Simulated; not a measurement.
# An interface of AlRu on C

The task, for C: relax bulk AlRu, strain AlRu to the base's plane, then build the interface, and read its line-up and energy.

The COD entry's cell or inner coordinates are ideal or old and differ from later refinements, so a difference from it is no clean test against experiment.

Method: DFT PBE+D3(BJ), scalar-relativistic, plane waves, PAW.

3 further runs of the same task are left out: 3 set aside as unsound or not needed. Runs told in other sessions of the task aren't counted.

**1. The structure to begin with**

Symmetry: P6_3/mmc, No. 194, hexagonal system. Conventional cell: a = 2.465 Å, b = 2.465 Å, c = 6.738 Å, α = 90.00°, β = 90.00°, γ = 120.00°. C (site symmetry -6m2) has 3 C at 1.42 Å in its first shell of neighbours.

As a file:

```
C
1.0
     2.46498    0.00000    0.00000
    -1.23249    2.13474    0.00000
     0.00000    0.00000    6.73843
C
4
Direct
  0.00000 0.00000 0.00250
  0.00000 0.00000 0.50250
  0.33333 0.66667 0.00250
  0.66667 0.33333 0.50250
```

It is the result of an earlier relaxation at this level (volume 8.86 Å³/atom; gap on the mesh: none (metal)).

**2. The second crystal, AlRu**

Symmetry: Pm-3m, No. 221, cubic system. The conventional cell has a = 2.992 Å, b = 2.992 Å, c = 2.992 Å, α = 90.00°, β = 90.00°, γ = 90.00°. Al (site symmetry m-3m) has 8 Ru at 2.59 Å in its first shell of neighbours. Ru (site symmetry m-3m) is surrounded by 8 Al at 2.59 Å.

**3. A first look at the start (AlRu)**

input.yaml

```yaml
crystal:
  lattice:
    - [2.9916, 0.0, 0.0]
    - [0.0, 2.9916, 0.0]
    - [0.0, 0.0, 2.9916]
  atoms:
    - { symbol: Al, position: [0.0, 0.0, 0.0] }
    - { symbol: Ru, position: [0.5, 0.5, 0.5] }
basis:
  ecutwfc: 420
kpoints:
  mp_grid: { grid: [6, 6, 6] }
hamiltonian:
  xc: pbe
  dispersion: d3bj
scf:
  occupations: { method: gaussian, width: 0.1 }
output:
  forces: true
  stress: true
  eigenvalues: true
```

Started as:

```sh
dft run input.yaml --threads 4 --pin off --max-ram 10240MiB --backend cpu --events-out ev --progress --plain --runs-dir out
```

The program printed, cut to the lines that bear on the results:

```text
Warning: RAYON_NUM_THREADS=4 ignored (pool sized by the plan → 4); use --threads N
[...]
Pseudopotentials: kind: paw
Pseudopotential: Al, paw, valence charge 3, recommended cutoff 420 eV (normal), Al.paw
Pseudopotential: Ru, paw, valence charge 16, recommended cutoff 420 eV (normal), Ru.paw
Functional definition: PBE
[...]
Crystal: 2 atoms, lattice volume = 26.774 Å³
Basis set: ecut = 420 eV, 485 PW (Γ), exchange–correlation on 40×40×40 points (8 copies of the dense FFT grid, shifted against one another)
Bands: 14, of which v1, the nominal top of the filled ones, is band 10 counted from 1 (9 counted from 0)
Symmetry: 48 space group operations
Space group: Pm-3m (ITA 221), of the structure as read, at distance tolerance 3.0e-5 Å
[...]
SCF converged after 6 iterations
Free energy (F): -6418.497462 eV
[...]
E sigma→0 (E₀):  -6418.490897 eV
Entropy (-TS):   -0.013131 eV (-6.566 meV/atom)
Fermi energy:    15.986173 eV
[...]
--- Forces (eV/Å), atoms counted from 1 ---
  atom   1  Al    -0.00000000     0.00000000     0.00000000
  atom   2  Ru     0.00000000     0.00000000     0.00000000
[...]
--- Stress (GPa, compression-positive) ---
       -3.931981      -0.000000       0.000000
       -0.000000      -3.931981       0.000000
        0.000000       0.000000      -3.931981
  P = ⅓ Tr σ = -3.9320 GPa (-39.320 kbar)
--- Band table (eV; the first three rows and the last of 20) ---
  k-point 0: bands = ["-55.6945", "-25.6439", "-25.6439", "-25.6439", "6.4524", "12.5544", "12.5544", "16.2818", "16.2818", "16.2818", "22.1906", "22.1906", "22.1906", "27.0414"]
[...]
```

It took 0.17 s on 4 threads of AMD EPYC 9R45 (Zen 5), shared host; peak memory 0.35 GiB.

The probe gives pressure -3.9 GPa, largest force 0.00 eV/Å, gap on this mesh none (metal). By this gap the next run takes a mesh of 14×14×14.

**4. Full relaxation (AlRu)**

Edit input.yaml of step 3 so:

```diff
@@ -11,3 +11,3 @@
 kpoints:
-  mp_grid: { grid: [6, 6, 6] }
+  mp_grid: { grid: [14, 14, 14] }
 hamiltonian:
@@ -21 +21,6 @@
   eigenvalues: true
+relax:
+  adjacent_minimum: "off"
+  f_tol: 0.005
+  max_steps: 80
+  cell: { stress_tol: 0.05 }
```

Started as:

```sh
dft run input.yaml --threads 4 --pin off --max-ram 10240MiB --backend cpu --events-out ev --progress --plain --runs-dir out
```

The program printed:

```text
Warning: RAYON_NUM_THREADS=4 ignored (pool sized by the plan → 4); use --threads N
Engine: dft, x86_64-unknown-linux-gnu
[... 4 set-up lines as earlier in the session ...]
  parameter kappa = 0.804
  parameter beta = 0.06672455060314922
  exchange = pbe_x(kappa = kappa, mu = beta*pi^2/3)
  correlation = pbe_c(beta = beta)
Crystal: 2 atoms, lattice volume = 26.774 Å³
Basis set: ecut = 420 eV, 485 PW (Γ), exchange–correlation on 40×40×40 points (8 copies of the dense FFT grid, shifted against one another)
Bands: 14, of which v1, the nominal top of the filled ones, is band 10 counted from 1 (9 counted from 0)
[... 2 set-up lines as earlier in the session ...]
k-points: 120 of 2744
Non-local potential: Al, projectors of the file, l = 0: 2, l = 1: 2, l = 2: 1
Non-local potential: Ru, projectors of the file, l = 0: 3, l = 1: 2, l = 2: 2, l = 3: 1
PAW form: soft (Blöchl's): semilocal exchange-correlation on the pseudo side does not see the compensation charge
PAW one-centre angular grid: Al, 110 points (default); XC on 64 Gauss nodes
PAW one-centre angular grid: Ru, 590 points (default); XC on 64 Gauss nodes
Initial density: superposition of atomic densities (neutral atoms: chi_scale 0, normalization atom), corrected by the library's trained network
Initial wavefunctions: pseudopotential atomic-orbital guess
Functional: x = pbe(κ = 0.804, μ = 0.2195149727645171), c = pbe(β = 0.06672455060314922)
SCF iter   1: F=—  HF=-6418.495135 eV  |F-HF|=—  |Δ(HF+E_count)|=         —  Δρ=3.59e-3  dr2=3.26e-3  ethr=1.77e-3  ⟨swp⟩=5.0  Hψ=8840  notcnv=0
preconditioner: auto → none  [metal: Δε(μ)=0.023 eV  Ē_g=8.879 eV  σ=0.100 eV  W_gap=0.13  n_scr=6 (ndim 8)  ℏωp=23.8 eV  f_vac=0.000  D(μ)=1.92/eV (n_scr^D=18)  sad-step TF]
SCF iter   2: F=—  HF=-6418.494614 eV  |F-HF|=—  |Δ(HF+E_count)|=   5.21e-4  Δρ=2.13e-3  dr2=1.37e-3  ethr=1.72e-5  ⟨swp⟩=2.1  Hψ=2866  notcnv=0
SCF iter   3: F=—  HF=-6418.494352 eV  |F-HF|=—  |Δ(HF+E_count)|=   2.62e-4  Δρ=2.82e-4  dr2=1.54e-5  ethr=7.18e-6  ⟨swp⟩=2.0  Hψ=2116  notcnv=0
SCF iter   4: F=—  HF=-6418.494245 eV  |F-HF|=—  |Δ(HF+E_count)|=   1.07e-4  Δρ=8.73e-5  dr2=1.15e-6  ethr=8.09e-8  ⟨swp⟩=2.1  Hψ=2214  notcnv=0
iter 5 did not close the SCF: its close was put off for the readings that it lacked (scf_convergence_deferred on its scf_iter line)
SCF iter   5: F=-6418.494245 eV  HF=-6418.494245 eV  |F-HF|=5.84e-9  |Δ(HF+E_count)|=   8.62e-8  Δρ=1.29e-5  dr2=1.30e-8  ethr=6.06e-9  ⟨swp⟩=2.3  Hψ=2659  notcnv=0
SCF iter   6: F=-6418.494245 eV  HF=-6418.494245 eV  |F-HF|=1.00e-10  |Δ(HF+E_count)|=   1.97e-9  Δρ=2.19e-6  dr2=2.93e-10  ethr=6.85e-11  ⟨swp⟩=2.3  Hψ=5404  notcnv=0
SCF 1 converged in 6 iterations: F = -6418.494245 eV  dr2 = 2.93e-10
relax step   1: F+E_penalty+E_count = -6418.49424483 eV  Δ(F+E_penalty+E_count) = +0.000e0 eV  max|allowed force component| = 9.729e-29 eV/Å  Δτ_max = 0.0000 Å  P = -3.840 GPa  Ω = 26.774 Å³  (6 SCF iters, dr2 threshold 1.00e-7 eV, accepted)
Crystal: 2 atoms, lattice volume = 26.170 Å³
Initial density: handed on by an earlier stage of this run
Initial wavefunctions: those handed on with the density
iter 1 solved again at ethr=1.53e-5 eV; its pass at ethr=3.10e-3 eV (dr2=2.90e-3 eV) is discarded
SCF iter   1: F=—  HF=-6418.500726 eV  |F-HF|=—  |Δ(HF+E_count)|=         —  Δρ=2.66e-3  dr2=2.56e-3  ethr=1.53e-5  ⟨swp⟩=1.7  Hψ=10446  notcnv=0
preconditioner: auto → none  [metal: Δε(μ)=0.024 eV  Ē_g=9.068 eV  σ=0.100 eV  W_gap=0.13  n_scr=6 (ndim 8)  ℏωp=24.1 eV  f_vac=0.000  D(μ)=1.86/eV (n_scr^D=18)]
SCF iter   2: F=—  HF=-6418.500164 eV  |F-HF|=—  |Δ(HF+E_count)|=   5.62e-4  Δρ=9.24e-4  dr2=2.60e-4  ethr=1.35e-5  ⟨swp⟩=1.4  Hψ=1885  notcnv=0
SCF iter   3: F=—  HF=-6418.500089 eV  |F-HF|=—  |Δ(HF+E_count)|=   7.53e-5  Δρ=1.63e-4  dr2=7.01e-6  ethr=1.37e-6  ⟨swp⟩=2.0  Hψ=2133  notcnv=0
SCF iter   4: F=—  HF=-6418.500034 eV  |F-HF|=—  |Δ(HF+E_count)|=   5.48e-5  Δρ=2.12e-5  dr2=4.04e-8  ethr=3.69e-8  ⟨swp⟩=2.3  Hψ=2293  notcnv=0
iter 5 did not close the SCF: its close was put off for the readings that it lacked (scf_convergence_deferred on its scf_iter line)
SCF iter   5: F=-6418.500034 eV  HF=-6418.500034 eV  |F-HF|=4.35e-9  |Δ(HF+E_count)|=   3.36e-8  Δρ=3.91e-6  dr2=5.12e-9  ethr=2.13e-10  ⟨swp⟩=2.0  Hψ=2653  notcnv=0
SCF iter   6: F=-6418.500034 eV  HF=-6418.500034 eV  |F-HF|=3.58e-10  |Δ(HF+E_count)|=  9.66e-10  Δρ=1.24e-6  dr2=4.41e-10  ethr=2.69e-11  ⟨swp⟩=1.9  Hψ=4508  notcnv=0
SCF 2 converged in 6 iterations: F = -6418.500034 eV  dr2 = 4.41e-10
relax step   2: F+E_penalty+E_count = -6418.50003419 eV  Δ(F+E_penalty+E_count) = -5.789e-3 eV  max|allowed force component| = 1.394e-29 eV/Å  Δτ_max = 0.0000 Å  P = +1.004 GPa  Ω = 26.170 Å³  energy of the carried Pulay correction = +2.599e-4 eV  (6 SCF iters, dr2 threshold 2.00e-7 eV, accepted)
Crystal: 2 atoms, lattice volume = 26.293 Å³
iter 1 solved again at ethr=5.49e-7 eV; its pass at ethr=3.10e-3 eV (dr2=1.04e-4 eV) is discarded
SCF iter   1: F=—  HF=-6418.500442 eV  |F-HF|=—  |Δ(HF+E_count)|=         —  Δρ=5.38e-4  dr2=1.05e-4  ethr=5.49e-7  ⟨swp⟩=2.2  Hψ=9511  notcnv=0
preconditioner: auto → none  [metal: Δε(μ)=0.006 eV  Ē_g=9.038 eV  σ=0.100 eV  W_gap=0.03  n_scr=6 (ndim 8)  ℏωp=24.0 eV  f_vac=0.000  D(μ)=1.89/eV (n_scr^D=18)]
SCF iter   2: F=—  HF=-6418.500356 eV  |F-HF|=—  |Δ(HF+E_count)|=   8.64e-5  Δρ=1.92e-4  dr2=1.14e-5  ethr=5.49e-7  ⟨swp⟩=1.5  Hψ=1881  notcnv=0
SCF iter   3: F=—  HF=-6418.500352 eV  |F-HF|=—  |Δ(HF+E_count)|=   3.29e-6  Δρ=3.28e-5  dr2=2.99e-7  ethr=5.99e-8  ⟨swp⟩=1.8  Hψ=2034  notcnv=0
iter 4 did not close the SCF: its close was put off for the readings that it lacked (scf_convergence_deferred on its scf_iter line)
SCF iter   4: F=-6418.500352 eV  HF=-6418.500352 eV  |F-HF|=1.36e-9  |Δ(HF+E_count)|=   5.03e-8  Δρ=4.38e-6  dr2=1.08e-9  ethr=1.57e-9  ⟨swp⟩=2.2  Hψ=2301  notcnv=0
iter 5 did not close the SCF: its close was put off for the readings that it lacked (scf_convergence_deferred on its scf_iter line)
SCF iter   5: F=-6418.500352 eV  HF=-6418.500352 eV  |F-HF|=7.82e-11  |Δ(HF+E_count)|=   1.48e-9  Δρ=7.01e-7  dr2=8.74e-11  ethr=5.70e-12  ⟨swp⟩=2.0  Hψ=2615  notcnv=0
SCF iter   6: F=-6418.500352 eV  HF=-6418.500352 eV  |F-HF|=1.82e-12  |Δ(HF+E_count)|=  1.91e-11  Δρ=1.51e-7  dr2=1.11e-12  ethr=1.00e-12  ⟨swp⟩=1.0  Hψ=4160  notcnv=0
SCF 3 converged in 6 iterations: F = -6418.500352 eV  dr2 = 1.11e-12
relax step   3: F+E_penalty+E_count = -6418.50035217 eV  Δ(F+E_penalty+E_count) = -3.180e-4 eV  max|allowed force component| = 4.782e-30 eV/Å  Δτ_max = 0.0000 Å  P = -0.031 GPa  Ω = 26.293 Å³  energy of the carried Pulay correction = +2.065e-4 eV  (6 SCF iters, dr2 threshold 2.00e-7 eV, accepted)
Initial wavefunctions: pseudopotential atomic-orbital guess (no wavefunctions were taken with the density)
iter 1 solved again at ethr=8.67e-9 eV; its pass at ethr=3.10e-3 eV (dr2=1.65e-6 eV) is discarded
SCF iter   1: F=—  HF=-6418.500219 eV  |F-HF|=—  |Δ(HF+E_count)|=         —  Δρ=4.18e-5  dr2=7.63e-8  ethr=8.67e-9  ⟨swp⟩=3.0  Hψ=13397  notcnv=0
preconditioner: auto → none  [metal: Δε(μ)=0.009 eV  Ē_g=9.036 eV  σ=0.100 eV  W_gap=0.05  n_scr=6 (ndim 8)  ℏωp=24.0 eV  f_vac=0.000  D(μ)=1.89/eV (n_scr^D=18)]
SCF iter   2: F=—  HF=-6418.500155 eV  |F-HF|=—  |Δ(HF+E_count)|=   6.42e-5  Δρ=1.87e-5  dr2=1.64e-8  ethr=4.01e-10  ⟨swp⟩=2.0  Hψ=2678  notcnv=0
SCF iter   3: F=—  HF=-6418.500155 eV  |F-HF|=—  |Δ(HF+E_count)|=   1.06e-8  Δρ=4.82e-6  dr2=1.06e-9  ethr=8.65e-11  ⟨swp⟩=3.0  Hψ=2832  notcnv=0
SCF iter   4: F=—  HF=-6418.500155 eV  |F-HF|=—  |Δ(HF+E_count)|=   1.09e-9  Δρ=8.01e-7  dr2=3.16e-11  ethr=5.60e-12  ⟨swp⟩=2.6  Hψ=2331  notcnv=0
iter 5 did not close the SCF: its close was put off for the readings that it lacked (scf_convergence_deferred on its scf_iter line)
SCF iter   5: F=-6418.500155 eV  HF=-6418.500155 eV  |F-HF|=9.09e-13  |Δ(HF+E_count)|=  4.82e-11  Δρ=1.79e-7  dr2=6.01e-12  ethr=1.00e-12  ⟨swp⟩=1.0  Hψ=1680  notcnv=0
SCF iter   6: F=-6418.500155 eV  HF=-6418.500155 eV  |F-HF|=1.82e-12  |Δ(HF+E_count)|=  2.73e-12  Δρ=1.33e-8  dr2=4.94e-14  ethr=1.00e-12  ⟨swp⟩=3.7  Hψ=6318  notcnv=0
SCF 4 converged in 6 iterations: F = -6418.500155 eV  dr2 = 4.94e-14
relax step   4: F+E_penalty+E_count = -6418.50015493 eV  Δ(F+E_penalty+E_count) = +1.972e-4 eV  max|allowed force component| = 6.607e-30 eV/Å  Δτ_max = 0.0000 Å  P = -0.032 GPa  Ω = 26.293 Å³  stress off target by 3.18e-2 GPa  SCF on the basis re-selected at this cell (its energy is not comparable with the rows above)  (6 SCF iters)
basis re-selected at this cell: Δ(F+E_penalty+E_count) = +1.972e-4 eV, ΔP = -0.001 GPa vs the last step (what re-selecting the basis moved, of the pressure what is left beyond the Pulay correction that the steps carried, after the strain that the cell walked since its last selection, with what the two solves' SCF thresholds leave and, on support functions, any second-order correction that the steps lacked; it is no measure of the basis error at this ecutwfc). This SCF's stress stands 3.18e-2 GPa from its target on what of the cell is left free (relax.cell.stress_tol is 5.00e-2 GPa) and its largest allowed force component is 6.61e-30 eV/Å (relax.f_tol is 5.00e-3 eV/Å): within both
SCF converged after 6 iterations
Free energy (F): -6418.500155 eV
Harris-Foulkes:  -6418.500155 eV  (|F-HF|=1.82e-12)
Internal energy: -6418.490722 eV  (E = F + TS)
E sigma→0 (E₀):  -6418.495438 eV
Entropy (-TS):   -0.009433 eV (-4.717 meV/atom)
Fermi energy:    16.470168 eV
--- Per-component energies (eV) ---
  E_band       = -113.658567
  E_kinetic    = 544.325294
  E_local      = -1780.834767  (includes V_loc(G=0)·N_el)
  E_nonlocal   = 354.781340
  E_hartree    = 633.178624
  E_xc         = -232.654757
  E_vxc        = -271.295675  (∫ρ·V_xc dr)
  E_paw        = -3929.329010  (= ΣΔE_a)
  E_vpaw       = -226.991840  (= ΣTr[D̂ρ^β])
  E_aug_tail   = -0.000177  (compensation charges beyond the density's cutoff)
  E_ewald      = -2006.907441
  E_disp       = -1.049828  (pairwise vdW)
  E_smearing   = -0.009433  (= −TS)
  E_closure    = 0.000000  (closes the sum)
  Σ components = -6418.500155   (vs F -6418.500155, Δ=0.00e0)
--- Forces (eV/Å), atoms counted from 1 ---
  atom   1  Al     0.00000000    -0.00000000     0.00000000
  atom   2  Ru     0.00000000     0.00000000    -0.00000000
  max |Σ_I F_I| component: 1.41e-29 eV/Å
--- Stress (GPa, compression-positive) ---
       -0.031821       0.000000      -0.000000
        0.000000      -0.031821      -0.000000
       -0.000000      -0.000000      -0.031821
  P = ⅓ Tr σ = -0.0318 GPa (-0.318 kbar)
--- Band table (eV; the first three rows and the last of 120) ---
  k-point 0: bands = ["-55.3286", "-25.2787", "-25.2787", "-25.2787", "6.7061", "12.8077", "12.8077", "16.6575", "16.6575", "16.6575", "22.6432", "22.6432", "22.6432", "27.5103"]
  k-point 1: bands = ["-55.3278", "-25.2900", "-25.2778", "-25.2778", "6.8055", "12.8431", "12.8440", "16.5309", "16.5309", "16.6700", "22.1570", "22.8438", "22.8438", "27.2790"]
  k-point 2: bands = ["-55.3254", "-25.3214", "-25.2752", "-25.2752", "7.0990", "12.9249", "12.9448", "16.2084", "16.2084", "16.7052", "21.1275", "23.3888", "23.3888", "26.6781"]
  k-point 119: bands = ["-55.2785", "-25.4498", "-25.4498", "-25.4498", "11.7409", "11.7409", "11.7409", "18.1518", "18.1518", "19.1673", "20.6474", "20.6474", "20.6474", "25.1785"]
--- Relaxed structure (3 steps of the walk, 3 accepted, 1 SCFs on fresh bases) ---
  F+E_penalty+E_count = -6418.50015493 eV   max|allowed force component| = 6.607e-30 eV/Å   (the final SCF, on the basis selected at the relaxed cell)
  cell:  # Å, volume = 26.2931 Å³
    - [2.973587464098556, 1.6049416203226965e-35, 0.0]
    - [-3.209883240645393e-35, 2.973587464098556, 1.6049416203226965e-35]
    - [-4.81482486096809e-35, 1.6049416203226965e-35, 2.973587464098556]
  atoms:
    - { symbol: Al, position: [-1.2017212292829414e-33, 3.4334892265227075e-34, 6.437792299730213e-35] }
    - { symbol: Ru, position: [0.5, 0.5, 0.5] }
```

Run time: 1.2 s. Hardware: 4 threads of AMD EPYC 9R45 (Zen 5), shared host; peak memory 0.42 GiB.

Relaxation path:

```csv
step,energy from step 1 (eV/cell),largest force component (eV/Å),pressure (GPa),volume (Å³)
1,0.0000,0.0000,-3.84,26.77
2,-0.0058,0.0000,1.00,26.17
3,-0.0061,0.0000,-0.03,26.29
4,-0.0059,0.0000,-0.03,26.29
```

Step 1 is the start. Step 4 repeats the geometry before it on a plane-wave basis chosen anew for that cell, so its energy need not be comparable with the rows above.

|  | before | after | change |
| --- | --- | --- | --- |
| a (Å) | 2.992 | 2.974 | -0.6 % |
| b (Å) | 2.992 | 2.974 | -0.6 % |
| c (Å) | 2.992 | 2.974 | -0.6 % |
| volume (Å³/atom) | 13.39 | 13.15 | -1.8 % |
| shortest distance (Å) | 2.591 | 2.575 | -0.6 % |
| space group (0.01 Å) | Pm-3m | Pm-3m | same |

The run keeps the 48 symmetry operations of the start, so it could not have lowered the symmetry.

**5. Changing settings: n_extra_bands 2**

input.yaml

```yaml
crystal:
  lattice:
    - [2.9735874641, 0.0, 0.0]
    - [0.0, 2.9735874641, 0.0]
    - [0.0, 0.0, 2.9735874641]
  atoms:
    - { symbol: Al, position: [0.0, 0.0, 0.0] }
    - { symbol: Ru, position: [0.5, 0.5, 0.5] }
basis:
  ecutwfc: 420
kpoints:
  mp_grid: { grid: [14, 14, 14] }
hamiltonian:
  xc: pbe
  dispersion: d3bj
scf:
  occupations: { method: gaussian, width: 0.1 }
  n_extra_bands: 2
output:
  forces: true
  eigenvalues: true
  stress: true
```

Started as:

```sh
dft run input.yaml --threads 4 --pin off --max-ram 10240MiB --backend cpu --events-out ev --progress --plain --runs-dir out
```

The program printed, cut to the lines that bear on the results:

```text
Warning: RAYON_NUM_THREADS=4 ignored (pool sized by the plan → 4); use --threads N
scf.n_extra_bands = 2 over 10 filled bands (N_el = 19.0): the run solves 12 bands
[...]
[... 4 set-up lines as earlier in the session ...]
[...]
Crystal: 2 atoms, lattice volume = 26.293 Å³
[...]
  atom   1  Al    -0.00000000     0.00000000     0.00000000
  atom   2  Ru     0.00000000    -0.00000000    -0.00000000
[...]
--- Stress (GPa, compression-positive) ---
       -0.031812       0.000000       0.000000
        0.000000      -0.031812       0.000000
       -0.000000       0.000000      -0.031812
  P = ⅓ Tr σ = -0.0318 GPa (-0.318 kbar)
--- Band table (eV; the first three rows and the last of 120) ---
  k-point 0: bands = ["-55.3286", "-25.2788", "-25.2788", "-25.2788", "6.7061", "12.8077", "12.8077", "16.6575", "16.6575", "16.6575", "22.6432", "22.6432"]
[...]
```

It took 0.31 s on 4 threads of AMD EPYC 9R45 (Zen 5), shared host; peak memory 0.4 GiB.

| run | ending | energy change | pressure (GPa) | gap (eV) | force (eV/Å) | cycles | time |
| --- | --- | --- | --- | --- | --- | --- | --- |
| step 4 | converged | 0 | 0.0 | 0.00 | 0.00 | - | 1.2 s |
| variant | converged | 0.0 meV/atom | 0.0 | 0.00 | 0.00 | 6 | 0.31 s |

Same state: the changed band count leaves the energy within 0.5 meV/atom.

**6. Bulk reference on the slab's mesh**

input.yaml

```yaml
crystal:
  lattice:
    - [4.2694700189, 0.0, 0.0]
    - [-2.1347350095, 3.6974694971, 0.0]
    - [0.0, 0.0, 6.7384325217]
  atoms:
    - { symbol: C, position: [0.3333333333, 0.6666666667, 0.0025000174] }
    - { symbol: C, position: [0.0, 0.0, 0.0025000174] }
    - { symbol: C, position: [0.6666666667, 0.3333333333, 0.0025000174] }
    - { symbol: C, position: [0.3333333333, 0.6666666667, 0.5025000174] }
    - { symbol: C, position: [0.0, 0.0, 0.5025000174] }
    - { symbol: C, position: [0.6666666667, 0.3333333333, 0.5025000174] }
    - { symbol: C, position: [0.6666666667, 0.6666666667, 0.0024999826] }
    - { symbol: C, position: [0.3333333333, 0.0, 0.0024999826] }
    - { symbol: C, position: [0.0, 0.3333333333, 0.0024999826] }
    - { symbol: C, position: [0.3333333333, 0.3333333333, 0.5024999826] }
    - { symbol: C, position: [0.0, 0.6666666667, 0.5024999826] }
    - { symbol: C, position: [0.6666666667, 0.0, 0.5024999826] }
basis:
  ecutwfc: 420
kpoints:
  mp_grid: { grid: [9, 9, 5] }
hamiltonian:
  xc: pbe
  dispersion: d3bj
scf:
  occupations: { method: gaussian, width: 0.1 }
output:
  forces: true
  stress: true
  eigenvalues: true
```

Started as:

```sh
dft run input.yaml --threads 4 --pin off --max-ram 10240MiB --backend cpu --events-out ev --progress --plain --runs-dir out
```

The program printed, cut to the lines that bear on the results:

```text
[...]
SCF converged after 7 iterations
Free energy (F): -3013.015985 eV
[...]
E sigma→0 (E₀):  -3013.014600 eV
Entropy (-TS):   -0.002771 eV (-0.231 meV/atom)
Fermi energy:    6.930283 eV
[...]
--- Forces (eV/Å), atoms counted from 1 ---
  atom   1  C      0.00000000     0.00000000     0.00000000
  atom   2  C      0.00000000    -0.00000000     0.00000000
  atom   3  C      0.00000000    -0.00000000    -0.00000000
[...]
  atom   5  C     -0.00000000    -0.00000000     0.00000000
  atom   6  C     -0.00000000    -0.00000000     0.00000000
  atom   7  C     -0.00000000    -0.00000000    -0.00000000
  atom   8  C     -0.00000000     0.00000000     0.00000000
[...]
--- Stress (GPa, compression-positive) ---
        0.016023      -0.000000      -0.000000
        0.000000       0.016023      -0.000000
        0.000000      -0.000000      -0.051797
  P = ⅓ Tr σ = -0.0066 GPa (-0.066 kbar)
--- Band table (eV; the first three rows and the last of 36) ---
[...]
```

It took 0.76 s on 4 threads of AMD EPYC 9R45 (Zen 5), shared host; peak memory 0.53 GiB.

(Part 1 of 4 ends here.)
